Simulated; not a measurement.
# YAu: fixed spin moment, part 2 of 4

Aim: map the energy of YAu against its total spin moment, held by a constraint, beside free and non-magnetic runs and runs in a field. Methods of the runs shown: PAW.

DFT LDA; a database cell (COD).

## Step 3: No spin polarisation, PAW

Contents of input.yaml:

```yaml
crystal:
  lattice:
    - [3.559, 0.0, 0.0]
    - [0.0, 3.559, 0.0]
    - [0.0, 0.0, 3.559]
  atoms:
    - { symbol: "Y", position: [0.5, 0.5, 0.5] }
    - { symbol: Au, position: [0.0, 0.0, 0.0] }
kpoints:
  mp_grid: { grid: [9, 9, 9] }
scf:
  occupations: { method: fermi_dirac, width: 0.08 }
  lower_state_search: "off"
hamiltonian:
  xc: lda
  pseudopotentials: { kind: paw }
output:
  forces: true
  stress: true
  eigenvalues: true
  populations: true
  dos: { projected: true, de: 0.1, e_range: [-8, 5] }
  write_density: true
  write_potential: true
  elf: true
  volumetric_format: npy
```

Command:

```console
dft run input.yaml --threads 1 --pin off --max-ram 3072MiB --backend cpu --events-out ev --progress --plain --runs-dir out
```

Standard output:

```text
Engine: dft
Pseudopotentials: kind: paw
Pseudopotential: Y, paw, valence charge 11, recommended cutoff 420 eV (normal)
Pseudopotential: Au, paw, valence charge 19, recommended cutoff 420 eV (normal)
Functional definition: SPW92
  exchange = slater_x
  correlation = pw_c
Crystal: 2 atoms, lattice volume = 45.080 Å³
Basis set: ecut = 420 eV, 895 PW (Γ)
Bands: 19, of which v1, the nominal top of the filled ones, is band 15 counted from 1 (14 counted from 0)
Symmetry: 48 space group operations
Space group: Pm-3m (ITA 221), of the structure as read, at distance tolerance 3.6e-5 Å
k-points: 35 of 729
Non-local potential: Y, projectors of the file, l = 0: 3, l = 1: 2, l = 2: 2, l = 3: 1
Non-local potential: Au, projectors of the file, l = 0: 3, l = 1: 2, l = 2: 2, l = 3: 1
PAW form: soft (Blöchl's): semilocal exchange-correlation on the pseudo side does not see the compensation charge
PAW frozen core: Y, regenerated for the run's functional, and the local potential with it (the file was generated under x = pbe(κ = 0.804, μ = 0.2195149727645171), c = pbe(β = 0.06672455060314922))
PAW frozen core: Au, regenerated for the run's functional, and the local potential with it (the file was generated under x = pbe(κ = 0.804, μ = 0.2195149727645171), c = pbe(β = 0.06672455060314922))
PAW one-centre angular grid: Y, 590 points (default); XC on 64 Gauss nodes
PAW one-centre angular grid: Au, 590 points (default); XC on 64 Gauss nodes
Initial density: superposition of atomic densities (neutral atoms: chi_scale 0, normalization atom), corrected by the library's trained network
Initial wavefunctions: pseudopotential atomic-orbital guess
Functional: x = slater, c = lda
SCF iter   1: F=—  HF=-16612.300987 eV  |F-HF|=—  |Δ(HF+E_count)|=         —  Δρ=5.89e-3  dr2=6.92e-3  ethr=1.77e-3  ⟨swp⟩=4.9  Hψ=2683  notcnv=0
preconditioner: auto → Kerker (q_TF=auto, 2.549 Å⁻¹)  [metal: Δε(μ)=0.072 eV  Ē_g=12.024 eV  σ=0.080 eV  W_gap=0.21  n_scr=18 (ndim 8)  ℏωp=24.7 eV  f_vac=0.000  D(μ)=1.32/eV (n_scr^D=6)]
SCF iter   2: F=—  HF=-16612.300911 eV  |F-HF|=—  |Δ(HF+E_count)|=   7.66e-5  Δρ=3.02e-3  dr2=1.40e-3  ethr=2.31e-5  ⟨swp⟩=2.0  Hψ=1123  notcnv=0
SCF iter   3: F=—  HF=-16612.300408 eV  |F-HF|=—  |Δ(HF+E_count)|=   5.03e-4  Δρ=5.36e-4  dr2=7.67e-5  ethr=4.67e-6  ⟨swp⟩=2.5  Hψ=1119  notcnv=0
SCF iter   4: F=—  HF=-16612.300373 eV  |F-HF|=—  |Δ(HF+E_count)|=   3.44e-5  Δρ=9.05e-5  dr2=4.86e-6  ethr=2.56e-7  ⟨swp⟩=2.4  Hψ=983  notcnv=0
SCF iter   5: F=—  HF=-16612.300372 eV  |F-HF|=—  |Δ(HF+E_count)|=   1.38e-6  Δρ=1.81e-5  dr2=1.63e-7  ethr=1.62e-8  ⟨swp⟩=2.0  Hψ=990  notcnv=0
SCF iter   6: F=-16612.300372 eV  HF=-16612.300372 eV  |F-HF|=1.60e-10  |Δ(HF+E_count)|=   5.99e-9  Δρ=3.38e-6  dr2=3.34e-9  ethr=3.33e-10  ⟨swp⟩=8.0  Hψ=4001  notcnv=0
SCF 1 converged in 6 iterations: F = -16612.300372 eV  dr2 = 3.34e-9
SCF converged after 6 iterations
Free energy (F): -16612.300372 eV
Harris-Foulkes:  -16612.300372 eV  (|F-HF|=1.60e-10)
Internal energy: -16612.273359 eV  (E = F + TS)
E sigma→0 (E₀):  -16612.286865 eV
Entropy (-TS):   -0.027013 eV (-13.507 meV/atom)
Fermi energy:    14.816569 eV
--- Per-component energies (eV) ---
  E_band       = -394.473423
  E_kinetic    = 910.908085
  E_local      = -2790.187189  (includes V_loc(G=0)·N_el)
  E_nonlocal   = 131.801073
  E_hartree    = 1125.523676
  E_xc         = -399.968854
  E_vxc        = -475.554138  (∫ρ·V_xc dr)
  E_paw        = -12146.482791  (= ΣΔE_a)
  E_vpaw       = -422.488501  (= ΣTr[D̂ρ^β])
  E_aug_tail   = 0.001280  (compensation charges beyond the density's cutoff)
  E_ewald      = -3444.720942
  E_core_change = 0.852303  (= ΣΔE_core)
  E_smearing   = -0.027013  (= −TS)
  E_closure    = -0.000000  (closes the sum)
  Σ components = -16612.300372   (vs F -16612.300372, Δ=0.00e0)
--- Forces (eV/Å), atoms counted from 1 ---
  atom   1  Y      0.00000000     0.00000000     0.00000000
  atom   2  Au    -0.00000000     0.00000000    -0.00000000
  max |Σ_I F_I| component: 4.08e-30 eV/Å
--- Stress (GPa, compression-positive) ---
       -3.582352       0.000000       0.000000
        0.000000      -3.582352       0.000000
        0.000000       0.000000      -3.582352
  P = ⅓ Tr σ = -3.5824 GPa (-35.824 kbar)
--- Band table (eV; the first three rows and the last of 35) ---
  k-point 0: bands = ["-91.4207", "-42.7011", "-42.7011", "-42.7011", "-28.0100", "-7.9041", "-7.9041", "-7.9041", "7.2482", "9.1766", "9.1766", "10.4138", "10.4138", "10.4138", "15.7411", "15.7411", "19.3260", "19.3260", "19.3260"]
  k-point 1: bands = ["-91.4207", "-42.7020", "-42.7010", "-42.7010", "-28.0069", "-7.9494", "-7.9014", "-7.9014", "7.4519", "9.2240", "9.2830", "10.3933", "10.3933", "10.4325", "15.6369", "15.7333", "18.4475", "18.4475", "19.2609"]
  k-point 2: bands = ["-91.4207", "-42.7043", "-42.7008", "-42.7008", "-27.9989", "-8.0620", "-7.8945", "-7.8945", "8.0231", "9.3498", "9.5782", "10.3435", "10.3435", "10.4807", "15.3237", "15.3683", "17.4043", "17.4043", "18.9601"]
  k-point 34: bands = ["-91.4204", "-42.7072", "-42.7072", "-42.7072", "-27.9376", "-8.1699", "-8.1699", "-8.1694", "9.7799", "9.8477", "9.8477", "11.0373", "11.0373", "12.5059", "13.2833", "13.2833", "15.5842", "19.7629", "19.7629"]
--- Löwdin populations: 2 sites ---
  site symbol       q [e]
     0      Y     11.1006
     1     Au     18.6572
  spilling = 0.008073 (of n_electrons = 30.000000)
```

It took 2.2 s on 1 thread of Arm Neoverse V1, shared host; peak memory 0.3 GiB.

Result: pressure -3.58 GPa; no gap.

States per cell, counted by energy window (eV from the Fermi level, on a grid of 0.10 eV):

```csv
from,to,total,Au 5d,Y 4d,Au 6s,Y 5s
-8,-7,0.04,0.00,0.00,0.02,0.02
-7,-6,0.27,0.02,0.01,0.12,0.11
-6,-5,3.51,2.51,0.39,0.37,0.19
-5,-4,6.51,5.92,0.36,0.14,0.05
-4,-3,1.39,0.82,0.19,0.27,0.08
-3,-2,0.33,0.10,0.12,0.09,0.02
-2,-1,0.55,0.06,0.30,0.03,0.12
-1,0,1.35,0.11,0.79,0.04,0.23
0,1,2.05,0.14,1.58,0.04,0.03
1,2,1.57,0.06,1.30,0.05,0.06
2,3,1.60,0.06,1.21,0.08,0.11
```

Density in a lattice plane of the grid's cell (edges 3.56 and 3.56 Å, at 0.000 of the third edge), which holds Au.

Ten even steps from ' ' (0.08 e/Å³) to '@' (15.16 e/Å³):
```
%%%%**++--..                          ..--++**%%
****++--::..                          ..::--++**
====--::..                              ..::--==
::::....                                  ....::
..                                              
                                                
                                                
                                                
                                                
                                                
                                                
                                                
                                                
                                                
..                                              
::::....                                  ....::
====--::..                              ..::--==
****++--::..                          ..::--++**
%%%%**++--..                          ..--++**%%
@@@@##++--::..                      ..::--++##@@
```
Columns run along the first of these edges and rows up along the second, over one cell in 24 and 20 even steps from the bottom left corner. Atoms in the plane (fractional): Au at (0.00, 0.00).

ELF in the same plane.

Values, 12 rows by 12 columns:
```
0.69 0.62 0.52 0.40 0.31 0.29 0.26 0.29 0.31 0.40 0.52 0.62
0.56 0.52 0.44 0.35 0.33 0.31 0.29 0.31 0.33 0.35 0.44 0.52
0.43 0.40 0.35 0.35 0.36 0.31 0.27 0.31 0.36 0.35 0.35 0.40
0.30 0.31 0.33 0.36 0.33 0.25 0.19 0.25 0.33 0.36 0.33 0.31
0.28 0.29 0.31 0.31 0.25 0.16 0.11 0.16 0.25 0.31 0.31 0.29
0.25 0.26 0.29 0.27 0.19 0.11 0.08 0.11 0.19 0.27 0.29 0.26
0.28 0.29 0.31 0.31 0.25 0.16 0.11 0.16 0.25 0.31 0.31 0.29
0.30 0.31 0.33 0.36 0.33 0.25 0.19 0.25 0.33 0.36 0.33 0.31
0.43 0.40 0.35 0.35 0.36 0.31 0.27 0.31 0.36 0.35 0.35 0.40
0.56 0.52 0.44 0.35 0.33 0.31 0.29 0.31 0.33 0.35 0.44 0.52
0.69 0.62 0.52 0.40 0.31 0.29 0.26 0.29 0.31 0.40 0.52 0.62
0.80 0.69 0.56 0.43 0.30 0.28 0.25 0.28 0.30 0.43 0.56 0.69
```
Columns run along the first of these edges and rows up along the second, over one cell in 12 and 12 even steps from the bottom left corner. Atoms in the plane (fractional): Au at (0.00, 0.00).

Both are smooth fields of the valence electrons: close to the nuclei they are not physical.

## Step 4: Total moment held at 0 μB, PAW

input.yaml, as its differences from that of step 3:

```diff
@@ -8,2 +8,6 @@
     - { symbol: Au, position: [0.0, 0.0, 0.0] }
+magnetization:
+  spin_polarized: true
+  initial_magnetization: 0.0
+  spin_locking: { lock_magnetization: hard }
 kpoints:
@@ -20,7 +24 @@
   eigenvalues: true
-  populations: true
-  dos: { projected: true, de: 0.1, e_range: [-8, 5] }
-  write_density: true
-  write_potential: true
-  elf: true
-  volumetric_format: npy
```

Command:

```console
dft run input.yaml --threads 1 --pin off --max-ram 3072MiB --backend cpu --events-out ev --progress --plain --runs-dir out
```

Standard output, cut to the lines that bear on the results:

```text
Warning: output.stress: scf.convergence.dr2_threshold = 1e-7 eV (the SCF's general default) is looser than the 2e-10 eV advised for a printed stress (1e-10 eV for each atom of the cell: 2). What an SCF threshold leaves in a stress goes as its square root, and in the free energy as the [...]
Pseudopotentials: kind: paw
Pseudopotential: Y, paw, valence charge 11, recommended cutoff 420 eV (normal)
Pseudopotential: Au, paw, valence charge 19, recommended cutoff 420 eV (normal)
Functional definition: SPW92
[...]
Crystal: 2 atoms, lattice volume = 45.080 Å³
[...]
--- Forces (eV/Å), atoms counted from 1 ---
  atom   1  Y      0.00000000     0.00000000     0.00000000
  atom   2  Au    -0.00000000     0.00000000     0.00000000
[...]
--- Stress (GPa, compression-positive) ---
       -3.581975       0.000000       0.000000
        0.000000      -3.581975       0.000000
       -0.000000       0.000000      -3.581975
  P = ⅓ Tr σ = -3.5820 GPa (-35.820 kbar)
--- Band table (eV; the first three rows and the last of 70) ---
  k-point 0 ↑: bands = ["-91.4208", "-42.7011", "-42.7011", "-42.7011", "-28.0099", "-7.9040", "-7.9040", "-7.9040", "7.2482", "9.1765", "9.1765", "10.4137", "10.4137", "10.4137", "15.7411", "15.7411", "19.3260", "19.3260", "19.3260"]
[...]
```

Wall time 2.1 s (1 thread of Arm Neoverse V1, shared host); peak memory 0.3 GiB.

Result: total moment 0.00 μB; site moments Y1 0.00, Au2 0.00 μB; pressure -3.58 GPa; no gap.

## Step 5: Total moment held at 0.1 μB, PAW

input.yaml, as its differences from that of step 4:

```diff
@@ -6,3 +6,3 @@
   atoms:
-    - { symbol: "Y", position: [0.5, 0.5, 0.5] }
+    - { symbol: "Y", position: [0.5, 0.5, 0.5], spin: 0.1 }
     - { symbol: Au, position: [0.0, 0.0, 0.0] }
@@ -10,3 +10,3 @@
   spin_polarized: true
-  initial_magnetization: 0.0
+  initial_magnetization: 0.1
   spin_locking: { lock_magnetization: hard }
```

Command:

```console
dft run input.yaml --threads 1 --pin off --max-ram 3072MiB --backend cpu --events-out ev --progress --plain --runs-dir out
```

Standard output, cut to the lines that bear on the results:

```text
Warning: output.stress: scf.convergence.dr2_threshold = 1e-7 eV (the SCF's general default) is looser than the 2e-10 eV advised for a printed stress (1e-10 eV for each atom of the cell: 2). What an SCF threshold leaves in a stress goes as its square root, and in the free energy as the [...]
Pseudopotentials: kind: paw
Pseudopotential: Y, paw, valence charge 11, recommended cutoff 420 eV (normal)
Pseudopotential: Au, paw, valence charge 19, recommended cutoff 420 eV (normal)
Functional definition: SPW92
[...]
Crystal: 2 atoms, lattice volume = 45.080 Å³
[...]
  atom   1  Y      0.00000000    -0.00000000     0.00000000
  atom   2  Au    -0.00000000    -0.00000000     0.00000000
[...]
--- Stress (GPa, compression-positive) ---
       -3.582540      -0.000000       0.000000
        0.000000      -3.582540       0.000000
        0.000000       0.000000      -3.582540
  P = ⅓ Tr σ = -3.5825 GPa (-35.825 kbar)
--- Band table (eV; the first three rows and the last of 70) ---
  k-point 0 ↑: bands = ["-91.4245", "-42.7052", "-42.7052", "-42.7052", "-28.0179", "-7.9138", "-7.9138", "-7.9138", "7.2296", "9.1656", "9.1656", "10.4071", "10.4071", "10.4071", "15.7251", "15.7251", "19.3117", "19.3117", "19.3117", "20.5142"]
[...]
```

Wall time 3.6 s (1 thread of Arm Neoverse V1, shared host); peak memory 0.32 GiB.

Result: total moment 0.10 μB; site moments Y1 0.03, Au2 0.02 μB; pressure -3.58 GPa; no gap.

## Step 6: Total moment held at 0.2 μB, PAW

input.yaml, as its differences from that of step 5:

```diff
@@ -6,3 +6,3 @@
   atoms:
-    - { symbol: "Y", position: [0.5, 0.5, 0.5], spin: 0.1 }
+    - { symbol: "Y", position: [0.5, 0.5, 0.5], spin: 0.2 }
     - { symbol: Au, position: [0.0, 0.0, 0.0] }
@@ -10,3 +10,3 @@
   spin_polarized: true
-  initial_magnetization: 0.1
+  initial_magnetization: 0.2
   spin_locking: { lock_magnetization: hard }
```

Command:

```console
dft run input.yaml --threads 1 --pin off --max-ram 3072MiB --backend cpu --events-out ev --progress --plain --runs-dir out
```

Standard output, cut to the lines that bear on the results:

```text
Warning: output.stress: scf.convergence.dr2_threshold = 1e-7 eV (the SCF's general default) is looser than the 2e-10 eV advised for a printed stress (1e-10 eV for each atom of the cell: 2). What an SCF threshold leaves in a stress goes as its square root, and in the free energy as the [...]
Pseudopotentials: kind: paw
Pseudopotential: Y, paw, valence charge 11, recommended cutoff 420 eV (normal)
Pseudopotential: Au, paw, valence charge 19, recommended cutoff 420 eV (normal)
Functional definition: SPW92
[...]
Crystal: 2 atoms, lattice volume = 45.080 Å³
[...]
  atom   1  Y      0.00000000     0.00000000    -0.00000000
  atom   2  Au    -0.00000000     0.00000000    -0.00000000
[...]
--- Stress (GPa, compression-positive) ---
       -3.594039       0.000000       0.000000
        0.000000      -3.594039       0.000000
        0.000000       0.000000      -3.594039
  P = ⅓ Tr σ = -3.5940 GPa (-35.940 kbar)
--- Band table (eV; the first three rows and the last of 70) ---
  k-point 0 ↑: bands = ["-91.4326", "-42.7136", "-42.7136", "-42.7136", "-28.0200", "-7.9183", "-7.9183", "-7.9183", "7.2103", "9.1516", "9.1516", "10.3969", "10.3969", "10.3969", "15.7094", "15.7094", "19.3012", "19.3012", "19.3012", "20.4956"]
[...]
```

It took 4 s on 1 thread of Arm Neoverse V1, shared host; peak memory 0.32 GiB.

In short: total moment 0.20 μB; site moments Y1 0.07, Au2 0.04 μB; pressure -3.59 GPa; no gap.

## Step 7: Total moment held at 0.35 μB, PAW

input.yaml, as its differences from that of step 6:

```diff
@@ -6,3 +6,3 @@
   atoms:
-    - { symbol: "Y", position: [0.5, 0.5, 0.5], spin: 0.2 }
+    - { symbol: "Y", position: [0.5, 0.5, 0.5], spin: 0.35 }
     - { symbol: Au, position: [0.0, 0.0, 0.0] }
@@ -10,3 +10,3 @@
   spin_polarized: true
-  initial_magnetization: 0.2
+  initial_magnetization: 0.35
   spin_locking: { lock_magnetization: hard }
@@ -24 +24,5 @@
   eigenvalues: true
+  write_density: true
+  write_potential: true
+  elf: true
+  volumetric_format: npy
```

Command:

```console
dft run input.yaml --threads 1 --pin off --max-ram 3072MiB --backend cpu --events-out ev --progress --plain --runs-dir out
```

Standard output, cut to the lines that bear on the results:

```text
Warning: output.stress: scf.convergence.dr2_threshold = 1e-7 eV (the SCF's general default) is looser than the 2e-10 eV advised for a printed stress (1e-10 eV for each atom of the cell: 2). What an SCF threshold leaves in a stress goes as its square root, and in the free energy as the [...]
Pseudopotentials: kind: paw
Pseudopotential: Y, paw, valence charge 11, recommended cutoff 420 eV (normal)
Pseudopotential: Au, paw, valence charge 19, recommended cutoff 420 eV (normal)
Functional definition: SPW92
[...]
Crystal: 2 atoms, lattice volume = 45.080 Å³
[...]
  atom   1  Y      0.00000000    -0.00000000     0.00000000
  atom   2  Au    -0.00000000     0.00000000     0.00000000
[...]
--- Stress (GPa, compression-positive) ---
       -3.614257       0.000000      -0.000000
       -0.000000      -3.614257       0.000000
        0.000000       0.000000      -3.614257
  P = ⅓ Tr σ = -3.6143 GPa (-36.143 kbar)
--- Band table (eV; the first three rows and the last of 70) ---
  k-point 0 ↑: bands = ["-91.4494", "-42.7310", "-42.7310", "-42.7310", "-28.0117", "-7.9146", "-7.9146", "-7.9146", "7.1806", "9.1270", "9.1270", "10.3773", "10.3773", "10.3773", "15.6875", "15.6875", "19.2927", "19.2927", "19.2927", "20.4679"]
[...]
```

Run time: 4.9 s. Hardware: 1 thread of Arm Neoverse V1, shared host; peak memory 0.32 GiB.

In short: total moment 0.35 μB; site moments Y1 0.12, Au2 0.07 μB; pressure -3.61 GPa; no gap.

Density in a lattice plane of the grid's cell (edges 3.56 and 3.56 Å, at 0.000 of the third edge), which holds Au.

Ten even steps from '0' (0.08 e/Å³) to '9' (15.16 e/Å³):
```
886531000000000000013568
665321000000000000012356
443210000000000000001234
221100000000000000000112
100000000000000000000000
000000000000000000000000
000000000000000000000000
000000000000000000000000
000000000000000000000000
000000000000000000000000
000000000000000000000000
000000000000000000000000
000000000000000000000000
000000000000000000000000
100000000000000000000000
221100000000000000000112
443210000000000000001234
665321000000000000012356
886531000000000000013568
997532100000000000123579
```
Columns run along the first of these edges and rows up along the second, over one cell in 24 and 20 even steps from the bottom left corner. Atoms in the plane (fractional): Au at (0.00, 0.00).

ELF in the same plane.

Ten even steps from '0' (0.09) to '9' (0.81):
```
987765432222222223456778
777655433222222233455677
666554333322222333345566
555443333332223333334455
444333333332223333333344
333333333322122333333333
222333333211111233333322
222233322110001122333222
222222221100000112222222
222222221000000012222222
222222221100000112222222
222233322110001122333222
222333333211111233333322
333333333322122333333333
444333333332223333333344
555443333332223333334455
666554333322222333345566
777655433222222233455677
987765432222222223456778
998765432222222223456789
```
Columns run along the first of these edges and rows up along the second, over one cell in 24 and 20 even steps from the bottom left corner. Atoms in the plane (fractional): Au at (0.00, 0.00).

Both are smooth fields of the valence electrons: close to the nuclei they are not physical.

Spin density (up less down) in a lattice plane of the grid's cell (edges 3.56 and 3.56 Å, at 0.000 of the third edge), which holds Au.

Ten even steps from ' ' (0.00 e/Å³) to '@' (0.02 e/Å³):
```
##******++--::......................::--++******
@@**--......................................--**
@@**--      ..........................      --**
**==::      ..........................      ::==
--::..........::::::::::::::::::::::..........::
............::::::::::::::::::::::::::..........
............::::::::::::::::::::::::::..........
............::::::::::::::::::::::::::..........
............::::::::::::::::::::::::::..........
............::::::::::::::::::::::::::..........
............::::::::::::::::::::::::::..........
............::::::::::::::::::::::::::..........
............::::::::::::::::::::::::::..........
............::::::::::::::::::::::::::..........
--::..........::::::::::::::::::::::..........::
**==::      ..........................      ::==
@@**--      ..........................      --**
@@**--......................................--**
##******++--::......................::--++******
++**%%@@@@++--......................--++@@@@%%**
```
Columns run along the first of these edges and rows up along the second, over one cell in 24 and 20 even steps from the bottom left corner. Atoms in the plane (fractional): Au at (0.00, 0.00).

[end of part 2 of 4]
